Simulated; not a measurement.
# KTaB: one candidate of a structure search

Aim: relax a trial structure of KTaB and see where it ends.

Method: DFT PBE, scalar-relativistic, plane waves, PAW.

2 further runs of the same task are left out: 1 that didn't finish, 1 set aside as unsound or not needed.

## 1. Starting point

The structure is trigonal, space group P3m1 (No. 156). The conventional cell has a = 3.439 Å, b = 3.439 Å, c = 17.000 Å, α = 90.00°, β = 90.00°, γ = 120.00°. K (site symmetry 3m) is surrounded by 3 B at 2.48 Å. Around Ta (site symmetry 3m) lie 3 B at 2.36 Å. Around B (site symmetry 3m) lie 3 Ta at 2.36 Å and 3 K at 2.48 Å.

Structure file:

```cif
data_structure
_symmetry_space_group_name_H-M 'P3m1'
_symmetry_Int_Tables_number 156
_cell_length_a 3.4394
_cell_length_b 3.4394
_cell_length_c 17.0000
_cell_angle_alpha 90.000
_cell_angle_beta 90.000
_cell_angle_gamma 120.000
_cell_volume 174.16
loop_
_atom_site_label
_atom_site_type_symbol
_atom_site_symmetry_multiplicity
_atom_site_Wyckoff_symbol
_atom_site_fract_x
_atom_site_fract_y
_atom_site_fract_z
_atom_site_occupancy
K1 K 1 b 0.33333 0.66667 0.58122 1
Ta1 Ta 1 a 0.00000 0.00000 0.41878 1
B1 B 1 c 0.66667 0.33333 0.49388 1
```

Recipe of the guess: species swapped into a sheet modelled on a layer of HfSeS, with B on the Hf sites, Ta on the S sites and K on the Se sites. The dimensions are guesses.

It is a sheet, periodic along a and b, with vacuum along c; volumes and pressures of the box carry no meaning, and space groups named for it are those of the box.

## 2. Probe: one point on a coarse mesh

Input file input.yaml:

```yaml
crystal:
  lattice:
    - [3.43940226, 0.0, 0.0]
    - [-1.71970066, 2.97860921, 0.0]
    - [0.0, 0.0, 17.0]
  atoms:
    - { symbol: K, position: [0.33333333, 0.66666667, 0.58122401] }
    - { symbol: Ta, position: [0.0, 0.0, 0.41877599] }
    - { symbol: B, position: [0.66666667, 0.33333333, 0.49388159] }
  periodic: [true, true, false]
basis:
  ecutwfc: 420
kpoints:
  mp_grid: { grid: [6, 6, 1] }
hamiltonian:
  xc: pbe
scf:
  occupations: { method: gaussian, width: 0.1 }
  lower_state_search: "off"
output:
  forces: true
  stress: true
  eigenvalues: true
```

Command:

```sh
> dft run input.yaml --threads 1 --pin off --max-ram 2048MiB --backend cpu --events-out ev --progress --plain --runs-dir out
```

Log:

```text
[... 43 lines left out ...]
SCF 1 converged in 12 iterations: F = -11621.342114 eV  dr2 = 4.11e-8
SCF converged after 12 iterations
Free energy (F): -11621.342114 eV
Harris-Foulkes:  -11621.342114 eV  (|F-HF|=3.08e-8)
Internal energy: -11621.315205 eV  (E = F + TS)
E sigma→0 (E₀):  -11621.328659 eV
Entropy (-TS):   -0.026909 eV (-8.970 meV/atom)
Fermi energy:    -3.389584 eV
--- Per-component energies (eV) ---
  E_band       = -596.027489
  E_kinetic    = 662.911944
  E_local      = -33125.725796  (includes V_loc(G=0)·N_el)
  E_nonlocal   = 40.925894
  E_hartree    = 16186.060654
  E_xc         = -382.196041
  E_vxc        = -402.398091  (∫ρ·V_xc dr)
  E_paw        = -9256.602253  (= ΣΔE_a)
  E_vpaw       = -143.888981  (= ΣTr[D̂ρ^β])
  E_aug_tail   = 0.000144  (compensation charges beyond the density's cutoff)
  E_ewald      = 14253.310249
  E_smearing   = -0.026909  (= −TS)
  E_closure    = 0.000000  (closes the sum)
  Σ components = -11621.342114   (vs F -11621.342114, Δ=0.00e0)
--- Forces (eV/Å), atoms counted from 1 ---
  atom   1  K      0.00000000     0.00000000     3.09277678
  atom   2  Ta    -0.00000000    -0.00000000     2.72232483
  atom   3  B     -0.00000000    -0.00000000    -5.81516755
  max |Σ_I F_I| component: 6.60e-5 eV/Å
--- 2D stress c σ (N/m, compression-positive) ---
       -0.693641      -0.000000       0.000000
       -0.000000      -0.693641       0.000000
        0.000000       0.000000       0.000000
  P = ½ c Tr σ = -0.6936 N/m
--- Band table (eV; the first three rows and the last of 7) ---
  k-point 0: bands = ["-71.3942", "-37.9376", "-37.7020", "-37.7020", "-34.1924", "-17.9460", "-17.3626", "-17.3626", "-10.6371", "-6.5136", "-4.0742", "-4.0742", "-3.7269", "-3.6156", "-1.6896", "-1.6641", "-1.6641"]
  k-point 1: bands = ["-71.3923", "-37.9312", "-37.7492", "-37.7136", "-34.1573", "-17.8939", "-17.6345", "-17.4191", "-10.1890", "-6.0447", "-4.8415", "-3.8417", "-3.4417", "-3.3219", "-1.8765 (-1.8766°)", "-1.6911", "-1.4671"]
  k-point 2: bands = ["-71.3883", "-37.9184", "-37.8423", "-37.7365", "-34.0860", "-18.1826", "-17.7321", "-17.5292", "-9.2757", "-6.0490", "-4.5799", "-3.6892", "-3.5789", "-2.6534", "-2.0716", "-1.2140", "-0.9979"]
  k-point 6: bands = ["-71.3854", "-37.9086", "-37.8372", "-37.8289", "-34.0317", "-18.1530", "-18.0385", "-17.6361", "-8.5502", "-5.2543", "-5.0191", "-4.1134", "-3.5620", "-2.4180", "-1.1739", "0.0616", "0.1012"]
  ° read free of the cell's end (the report's vacuum.weakly_bound_levels)
```

Wall time 5.1 s (1 thread of Arm Neoverse V1, shared host); peak memory 0.4 GiB.

The probe gives largest force 5.82 eV/Å, gap on this mesh none (metal). A guess like this is first relaxed loosely on the coarse mesh.

## 3. A loose first relaxation

Edit input.yaml of step 2 so:

```diff
@@ -23 +23,6 @@
   eigenvalues: true
+relax:
+  adjacent_minimum: "off"
+  f_tol: 0.04
+  max_steps: 70
+  cell: { stress_2d_tol: 0.16 }
```

Command:

```sh
> dft run input.yaml --threads 1 --pin off --max-ram 2048MiB --backend cpu --events-out ev --progress --plain --runs-dir out
```

Log:

```text
Warning: crystal.periodic: the lattice vector that does not repeat stood 0.000° off the slab's normal, 17.000 Å along it as the deck builds it. The run solves the slab on a vector along the normal, 29.323 Å long, with every atom where it was (on the deck's vector they left 14.24 Å outside them, and the widest stretch free of ions among them is 1.48 Å). A fractional position that the run reports is one of the run's cell, which starts as this one, and not of the deck's: it goes into a deck with that cell's vectors. The slab on that cell runs as it stands in a deck that lists each atom with its symbol and moment, types crystal.periodic and leaves out crystal.checkpoint, crystal.saddle_side, crystal.structure_sha256, crystal.space_group, crystal.setting, crystal.reduce_to_primitive, crystal.supercell, crystal.defects and each atom's wyckoff. Where those keys changed the vectors of the plane, lay the indices of each lattice_plane and lattice_line anew on these rows. Along the normal they count this vector already. An outside_sphere can name other atoms there (type this run's as sites). In the order of the run's atom list the slab is: crystal.lattice: [[3.43940226, 0.0, 0.0], [-1.71970066, 2.97860921, 0.0], [0.0, -0.0, 29.323232680000004]]; position: [0.33333332999999987, 0.6666666699999999, 0.33696176263469174]; position: [0.0, 0.0, 0.24278332159658728]; position: [0.6666666699999999, 0.3333333299999999, 0.286325423994828];
Warning: the atoms were moved onto the symmetric positions of the space group found under crystal.symmetry.tolerance 1.0e-5 (fractional; no operation is sought that the atoms, as they stand in a round, miss by more than twice it, and no atom is moved by as much as it), and the run uses the moved positions. Before a round's move an operation carried an atom to 3.44e-8 Å from where it should land, the largest such distance. Atom 0 (counting from 0) moved farthest, by 1.99e-8 Å; the longest move in fractions of the cell, of whichever atom, is 4.7e-4 of the tolerance, in 1 round. To run the atoms as typed, lower crystal.symmetry.tolerance until the operations that they miss are no longer found, or set crystal.symmetry.detect: false (a key that needs symmetry detection or time reversal refuses this as the deck is read). The cell that the run holds for the slab and the positions used, fractions of it, in the order of the run's atom list, to be typed as slab_cell_height_set says: crystal.lattice: [[3.4394019592042224, -2.7135462658766315e-7, 0.0], [-1.7197007446021113, 2.9786096061741394, 0.0], [0.0, 0.0, 29.323232680000004]]; position: [0.3333333333333332, 0.6666666666666666, 0.33696176263469174]; position: [0.0, 0.0, 0.24278332159658728]; position: [0.6666666666666666, 0.3333333333333333, 0.286325423994828]; The lattice was moved too: crystal.lattice misses the space group found at crystal.symmetry.tolerance 1.0e-5 in a digit that the deck types, which is why this is a warning: making the lattice exact moves one of its numbers by a whole unit of that number's last typed decimal, or more. The operation that it misses by the most changes a squared length by the fraction 4.61e-7. The run uses the lattice that is a stretch of the typed one, with no rotation, onto the one that keeps every operation to a double's rounding (on a very oblique basis the stretch itself rounds by more); the deck's lattice vector that moved farthest moved by 4.05e-7 Å. To run the lattice as typed, set crystal.symmetry.tolerance under 1.45e-7, the least fraction by which an operation that the lattice misses changes a squared length (the same key also sets how far an atom may lie from its image, so lowering it can lose operations that the atoms keep only within it), or set crystal.symmetry.detect: false, as for the atoms. crystal.lattice made exact, in Å and degrees: [[3.4394019592042224, -2.7135462658766315e-7, 0.0], [-1.7197007446021113, 2.9786096061741394, 0.0], [0.0, 0.0, 29.323232680000004]]. It is of the cell that the run set for the slab: pasted over the deck's crystal.lattice together with the atoms' positions on it (this notice's atoms.positions_frac where the atoms moved, else slab_cell_height_set's deck.positions_frac) it runs the same cell (given as lengths and angles, that cell in the form's own orientation, a rigid turn of the misfit's size from the one run here, for which a checkpoint.post_process_only pass over this run's state can be refused: where this run relaxes nothing, give such a pass this deck's own crystal.lattice, as typed; behind a relaxation, as crystal.lattice, the state's own cell, identity.cell in its checkpoint.json), and a matrix so pasted ends this notice, except on a very skew basis of the lattice, where the rounding of the pasted numbers themselves can read as a misfit: the cell is then moved again, and that move is told again. The lattice as run is in this notice's lattice.as_run_ang field (Run.prep()["deck_notices"] in Python, the deck_notice line of an events file, deck_notices of dft run --dry-run=json, or deck_notices in record.json in the deck's checkpoint.write directory).
Warning: RAYON_NUM_THREADS=1 ignored (pool sized by the plan → 1); use --threads N
crystal.periodic: the lattice vector that does not repeat stood 0.000° off the slab's normal, 17.000 Å along it as the deck builds it. The run solves the slab on a vector along the normal, 29.323 Å long, with every atom where it was (on the deck's vector they left 14.24 Å outside them, and the widest stretch free of ions among them is 1.48 Å). A fractional position that the run reports is one of the run's cell, which starts as this one, and not of the deck's: it goes into a deck with that cell's vectors. The slab on that cell runs as it stands in a deck that lists each atom with its symbol and moment, types crystal.periodic and leaves out crystal.checkpoint, crystal.saddle_side, crystal.structure_sha256, crystal.space_group, crystal.setting, crystal.reduce_to_primitive, crystal.supercell, crystal.defects and each atom's wyckoff. Where those keys changed the vectors of the plane, lay the indices of each lattice_plane and lattice_line anew on these rows. Along the normal they count this vector already. An outside_sphere can name other atoms there (type this run's as sites). In the order of the run's atom list the slab is: crystal.lattice: [[3.43940226, 0.0, 0.0], [-1.71970066, 2.97860921, 0.0], [0.0, -0.0, 29.323232680000004]]; position: [0.33333332999999987, 0.6666666699999999, 0.33696176263469174]; position: [0.0, 0.0, 0.24278332159658728]; position: [0.6666666699999999, 0.3333333299999999, 0.286325423994828];
Engine: dft, aarch64-unknown-linux-gnu
Pseudopotentials: kind: paw
Pseudopotential: K, paw, valence charge 9, recommended cutoff 420 eV (normal), K.paw
Pseudopotential: Ta, paw, valence charge 13, recommended cutoff 420 eV (normal), Ta.paw
Pseudopotential: B, paw, valence charge 3, recommended cutoff 420 eV (normal), B.paw
Functional definition: PBE
  parameter kappa = 0.804
  parameter beta = 0.06672455060314922
  exchange = pbe_x(kappa = kappa, mu = beta*pi^2/3)
  correlation = pbe_c(beta = beta)
Crystal: 3 atoms, lattice volume = 300.406 Å³
Basis set: ecut = 420 eV, 5845 PW (Γ), exchange–correlation on 48×48×400 points (8 copies of the dense FFT grid, shifted against one another)
Bands: 17, of which v1, the nominal top of the filled ones, is band 13 counted from 1 (12 counted from 0)
Symmetry: 6 space group operations
Space group: P3m1 (ITA 156), of the structure as read, at distance tolerance 6.7e-5 Å
k-points: 7 of 36 (time reversal used)
Non-local potential: K, projectors of the file, l = 0: 3, l = 1: 2, l = 2: 2
Non-local potential: Ta, projectors of the file, l = 0: 3, l = 1: 2, l = 2: 2, l = 3: 1
Non-local potential: B, projectors of the file, l = 0: 2, l = 1: 2, l = 2: 1
PAW form: soft (Blöchl's): semilocal exchange-correlation on the pseudo side does not see the compensation charge
PAW one-centre angular grid: K, 110 points (default); XC on 64 Gauss nodes
PAW one-centre angular grid: Ta, 590 points (default); XC on 64 Gauss nodes
PAW one-centre angular grid: B, 110 points (default); XC on 64 Gauss nodes
Initial density: superposition of atomic densities (neutral atoms: chi_scale 0, normalization atom), corrected by the library's trained network
Initial wavefunctions: pseudopotential atomic-orbital guess
Functional: x = pbe(κ = 0.804, μ = 0.2195149727645171), c = pbe(β = 0.06672455060314922)
SCF iter   1: F=—  HF=-11621.384691 eV  |F-HF|=—  |Δ(HF+E_count)|=         —  Δρ=4.80e-3  dr2=4.68e-1  ethr=1.77e-3  ⟨swp⟩=11.3  Hψ=938  notcnv=0
preconditioner: auto → LDOS  [insulator: Δε(μ)=0.127 eV  Ē_g=8.656 eV  σ=0.100 eV  W_gap=0.63  n_scr=16 (ndim 8)  ℏωp=8.3 eV  f_vac=0.737  D(μ)=4.82/eV (n_scr^D=14)  ε∞_Penn≈1.9  β→1.0]
SCF iter   2: F=—  HF=-11621.397519 eV  |F-HF|=—  |Δ(HF+E_count)|=   1.28e-2  Δρ=7.13e-3  dr2=2.30e0  ethr=1.77e-3  ⟨swp⟩=3.1  Hψ=242  notcnv=0  recentre
SCF iter   3: F=—  HF=-11621.341706 eV  |F-HF|=—  |Δ(HF+E_count)|=   5.58e-2  Δρ=1.01e-3  dr2=5.01e-2  ethr=1.77e-3  ⟨swp⟩=2.6  Hψ=176  notcnv=0
SCF iter   4: F=—  HF=-11621.342557 eV  |F-HF|=—  |Δ(HF+E_count)|=   8.51e-4  Δρ=8.82e-4  dr2=4.03e-2  ethr=2.00e-4  ⟨swp⟩=2.7  Hψ=201  notcnv=0
SCF iter   5: F=—  HF=-11621.341384 eV  |F-HF|=—  |Δ(HF+E_count)|=   1.17e-3  Δρ=4.62e-4  dr2=1.26e-2  ethr=1.61e-4  ⟨swp⟩=1.3  Hψ=129  notcnv=0
SCF iter   6: F=—  HF=-11621.342071 eV  |F-HF|=—  |Δ(HF+E_count)|=   6.87e-4  Δρ=1.91e-4  dr2=3.01e-4  ethr=5.04e-5  ⟨swp⟩=2.0  Hψ=150  notcnv=0
SCF iter   7: F=—  HF=-11621.342233 eV  |F-HF|=—  |Δ(HF+E_count)|=   1.63e-4  Δρ=1.59e-4  dr2=1.42e-3  ethr=1.21e-6  ⟨swp⟩=3.0  Hψ=219  notcnv=0
SCF iter   8: F=—  HF=-11621.342265 eV  |F-HF|=—  |Δ(HF+E_count)|=   3.12e-5  Δρ=1.64e-4  dr2=6.22e-4  ethr=1.21e-6  ⟨swp⟩=2.0  Hψ=180  notcnv=0
SCF iter   9: F=—  HF=-11621.342248 eV  |F-HF|=—  |Δ(HF+E_count)|=   1.71e-5  Δρ=1.12e-4  dr2=1.18e-4  ethr=1.21e-6  ⟨swp⟩=2.9  Hψ=202  notcnv=0
SCF iter  10: F=—  HF=-11621.342242 eV  |F-HF|=—  |Δ(HF+E_count)|=   5.59e-6  Δρ=1.15e-5  dr2=4.25e-6  ethr=4.71e-7  ⟨swp⟩=2.1  Hψ=175  notcnv=0
SCF iter  11: F=—  HF=-11621.342114 eV  |F-HF|=—  |Δ(HF+E_count)|=   1.28e-4  Δρ=8.48e-6  dr2=2.88e-6  ethr=1.70e-8  ⟨swp⟩=2.9  Hψ=182  notcnv=0
SCF iter  12: F=-11621.342114 eV  HF=-11621.342114 eV  |F-HF|=3.04e-8  |Δ(HF+E_count)|=   6.70e-8  Δρ=2.40e-6  dr2=4.10e-8  ethr=4.00e-10  ⟨swp⟩=8.3  Hψ=738  notcnv=0
SCF 1 converged in 12 iterations: F = -11621.342114 eV  dr2 = 4.10e-8
relax step   1: F+E_penalty+E_count = -11621.34211391 eV  Δ(F+E_penalty+E_count) = +0.000e0 eV  max|allowed force component| = 5.815e0 eV/Å  Δτ_max = 0.0000 Å  P = -0.694 N/m  Ω = 300.406 Å³  fix = [c, alpha, beta]  reactions: c -0.000 N/m  (12 SCF iters, dr2 threshold 1.00e-7 eV, accepted)
[... 17 lines left out ...]
relax step   2: F+E_penalty+E_count = -11622.55924934 eV  Δ(F+E_penalty+E_count) = -1.217e0 eV  max|allowed force component| = 2.234e0 eV/Å  Δτ_max = 0.1993 Å  P = -0.470 N/m  Ω = 300.425 Å³  energy of the carried Pulay correction = -1.157e-6 eV  fix = [c, alpha, beta]  reactions: c -0.000 N/m  (11 SCF iters, dr2 threshold 3.00e-7 eV, accepted)
[... 14 lines left out ...]
relax step   3: F+E_penalty+E_count = -11622.86994515 eV  Δ(F+E_penalty+E_count) = -3.107e-1 eV  max|allowed force component| = 4.104e-1 eV/Å  Δτ_max = 0.1958 Å  P = +1.046 N/m  Ω = 292.543 Å³  energy of the carried Pulay correction = +4.706e-4 eV  fix = [c, alpha, beta]  reactions: c +0.000 N/m  (9 SCF iters, dr2 threshold 3.00e-7 eV, accepted)
[... 13 lines left out ...]
relax step   4: F+E_penalty+E_count = -11622.89132779 eV  Δ(F+E_penalty+E_count) = -2.138e-2 eV  max|allowed force component| = 1.423e-1 eV/Å  Δτ_max = 0.0312 Å  P = +0.748 N/m  Ω = 296.731 Å³  energy of the carried Pulay correction = +2.184e-4 eV  fix = [c, alpha, beta]  reactions: c +0.000 N/m  (8 SCF iters, dr2 threshold 3.00e-7 eV, accepted)
[... 12 lines left out ...]
relax step   5: F+E_penalty+E_count = -11622.89922046 eV  Δ(F+E_penalty+E_count) = -7.893e-3 eV  max|allowed force component| = 5.040e-2 eV/Å  Δτ_max = 0.0259 Å  P = -0.037 N/m  Ω = 302.602 Å³  energy of the carried Pulay correction = -1.292e-4 eV  fix = [c, alpha, beta]  reactions: c -0.000 N/m  (8 SCF iters, dr2 threshold 3.00e-7 eV, accepted)
[... 11 lines left out ...]
relax step   6: F+E_penalty+E_count = -11622.89934932 eV  Δ(F+E_penalty+E_count) = -1.289e-4 eV  max|allowed force component| = 1.985e-2 eV/Å  Δτ_max = 0.0055 Å  P = +0.044 N/m  Ω = 303.133 Å³  energy of the carried Pulay correction = -1.604e-4 eV  fix = [c, alpha, beta]  reactions: c +0.000 N/m  (6 SCF iters, dr2 threshold 1.59e-7 eV, accepted)
[... 11 lines left out ...]
relax step   7: F+E_penalty+E_count = -11622.89949989 eV  Δ(F+E_penalty+E_count) = -1.506e-4 eV  max|allowed force component| = 1.980e-2 eV/Å  Δτ_max = 0.0000 Å  P = +0.050 N/m  Ω = 303.133 Å³  fix = [c, alpha, beta]  reactions: c +0.000 N/m  stress off target by 4.97e-2 N/m on what of the cell is left free  SCF on the basis re-selected at this cell (its energy is not comparable with the rows above)  (7 SCF iters)
basis re-selected at this cell: Δ(F+E_penalty+E_count) = -1.506e-4 eV, ΔP = +0.006 N/m vs the last step (what re-selecting the basis moved, of the pressure what is left beyond the Pulay correction that the steps carried, after the strain that the cell walked since its last selection, with what the two solves' SCF thresholds leave and, on support functions, any second-order correction that the steps lacked; it is no measure of the basis error at this ecutwfc). This SCF's stress stands 4.97e-2 N/m from its target on what of the cell is left free (relax.cell.stress_2d_tol is 1.60e-1 N/m) and its largest allowed force component is 1.98e-2 eV/Å (relax.f_tol is 4.00e-2 eV/Å): within both
SCF converged after 7 iterations
Free energy (F): -11622.899500 eV
Harris-Foulkes:  -11622.899500 eV  (|F-HF|=3.92e-9)
Internal energy: -11622.881258 eV  (E = F + TS)
E sigma→0 (E₀):  -11622.890379 eV
Entropy (-TS):   -0.018242 eV (-6.081 meV/atom)
Fermi energy:    -3.801556 eV
--- Per-component energies (eV) ---
  E_band       = -613.866090
  E_kinetic    = 663.134275
  E_local      = -32056.512435  (includes V_loc(G=0)·N_el)
  E_nonlocal   = 41.026587
  E_hartree    = 15642.536462
  E_xc         = -382.238823
  E_vxc        = -402.347787  (∫ρ·V_xc dr)
  E_paw        = -9256.928653  (= ΣΔE_a)
  E_vpaw       = -144.239391  (= ΣTr[D̂ρ^β])
  E_aug_tail   = 0.000149  (compensation charges beyond the density's cutoff)
  E_ewald      = 13726.101181
  E_smearing   = -0.018242  (= −TS)
  E_closure    = 0.000000  (closes the sum)
  Σ components = -11622.899500   (vs F -11622.899500, Δ=0.00e0)
--- Forces (eV/Å), atoms counted from 1 ---
  atom   1  K      0.00000000     0.00000000     0.00236713
  atom   2  Ta     0.00000000     0.00000000    -0.01980160
  atom   3  B     -0.00000000    -0.00000000     0.01744060
  max |Σ_I F_I| component: 6.13e-6 eV/Å
--- 2D stress c σ (N/m, compression-positive) ---
        0.049687       0.000000      -0.000000
        0.000000       0.049687      -0.000000
       -0.000000      -0.000000       0.000000
  P = ½ c Tr σ = 0.0497 N/m
--- Band table (eV; the first three rows and the last of 7) ---
  k-point 0: bands = ["-71.5612", "-38.2129", "-37.9191", "-37.9191", "-35.5733", "-19.0028", "-18.7390", "-18.7390", "-11.5617", "-6.7102", "-5.3961", "-5.3961", "-4.2410", "-4.0468", "-1.9704", "-1.8643", "-1.8643"]
  k-point 1: bands = ["-71.5593", "-38.2072", "-37.9693", "-37.9318", "-35.5436", "-18.9689", "-18.9518", "-18.7855", "-11.0715", "-6.3859", "-5.8511", "-5.0407", "-3.9764", "-3.8298", "-2.0441 (-2.0441°)", "-1.9595", "-1.3210"]
  k-point 2: bands = ["-71.5553", "-38.1957", "-38.0682", "-37.9569", "-35.4834", "-19.3814", "-18.8767", "-18.8667", "-10.0099", "-6.7652", "-5.2683", "-4.4510", "-3.8342", "-2.9015", "-1.9582", "-1.5803", "-1.2023"]
  k-point 6: bands = ["-71.5524", "-38.1869", "-38.0668", "-38.0516", "-35.4376", "-19.3288", "-19.3186", "-18.7981", "-9.0791", "-5.8803", "-5.1431", "-4.9602", "-3.9905", "-2.3163", "-1.6237", "-0.8164", "-0.7192"]
  ° read free of the cell's end (the report's vacuum.weakly_bound_levels)
--- Relaxed structure (6 steps of the walk, 6 accepted, 1 SCFs on fresh bases) ---
  F+E_penalty+E_count = -11622.89949989 eV   max|allowed force component| = 1.980e-2 eV/Å   (the final SCF, on the basis selected at the relaxed cell)
  cell:  # Å, volume = 303.1332 Å³
    - [3.454979688267965, -2.725836451506099e-7, 8.753996531334029e-82]
    - [-1.7274896080696214, 2.992100315891121, 3.2283591806263276e-83]
    - [7.463375690541544e-81, 4.626800362821727e-81, 29.323232680000004]
  atoms:
    - { symbol: K, position: [0.3333333333333332, 0.6666666666666665, 0.3492517198988572] }
    - { symbol: Ta, position: [3.193168996574753e-19, 5.374144278557581e-19, 0.24398059524591198] }
    - { symbol: B, position: [0.6666666666666666, 0.3333333333333333, 0.2728381930813379] }
```

It took 35 s on 1 thread of Arm Neoverse V1, shared host; peak memory 0.43 GiB.

Step by step:

```tsv
step	energy from step 1 (eV/cell)	largest force component (eV/Å)	area (Å²)
1	0.0000	5.8151	10.245
2	-1.2171	2.2341	10.245
3	-1.5278	0.4104	9.976
4	-1.5492	0.1423	10.119
5	-1.5571	0.0504	10.320
6	-1.5572	0.0198	10.338
7	-1.5574	0.0198	10.338
```

Step 1 is the start. The plane-wave basis is chosen anew at step 7, where the geometry repeats and the energy can jump. The program itself set the box along c to 29.3 Å, to cut off the images.

```tsv
	before	after
a (Å)	3.439	3.455
b (Å)	3.439	3.455
γ (°)	120.0	120.0
area (Å²/atom)	3.41	3.45
thickness between outermost nuclei (Å)	2.76	3.09
shortest distance (Å)	2.361	2.167
layer group	p3m1 (No. 69)	p3m1 (No. 69)
```

(Continued in part 2 of 2.)
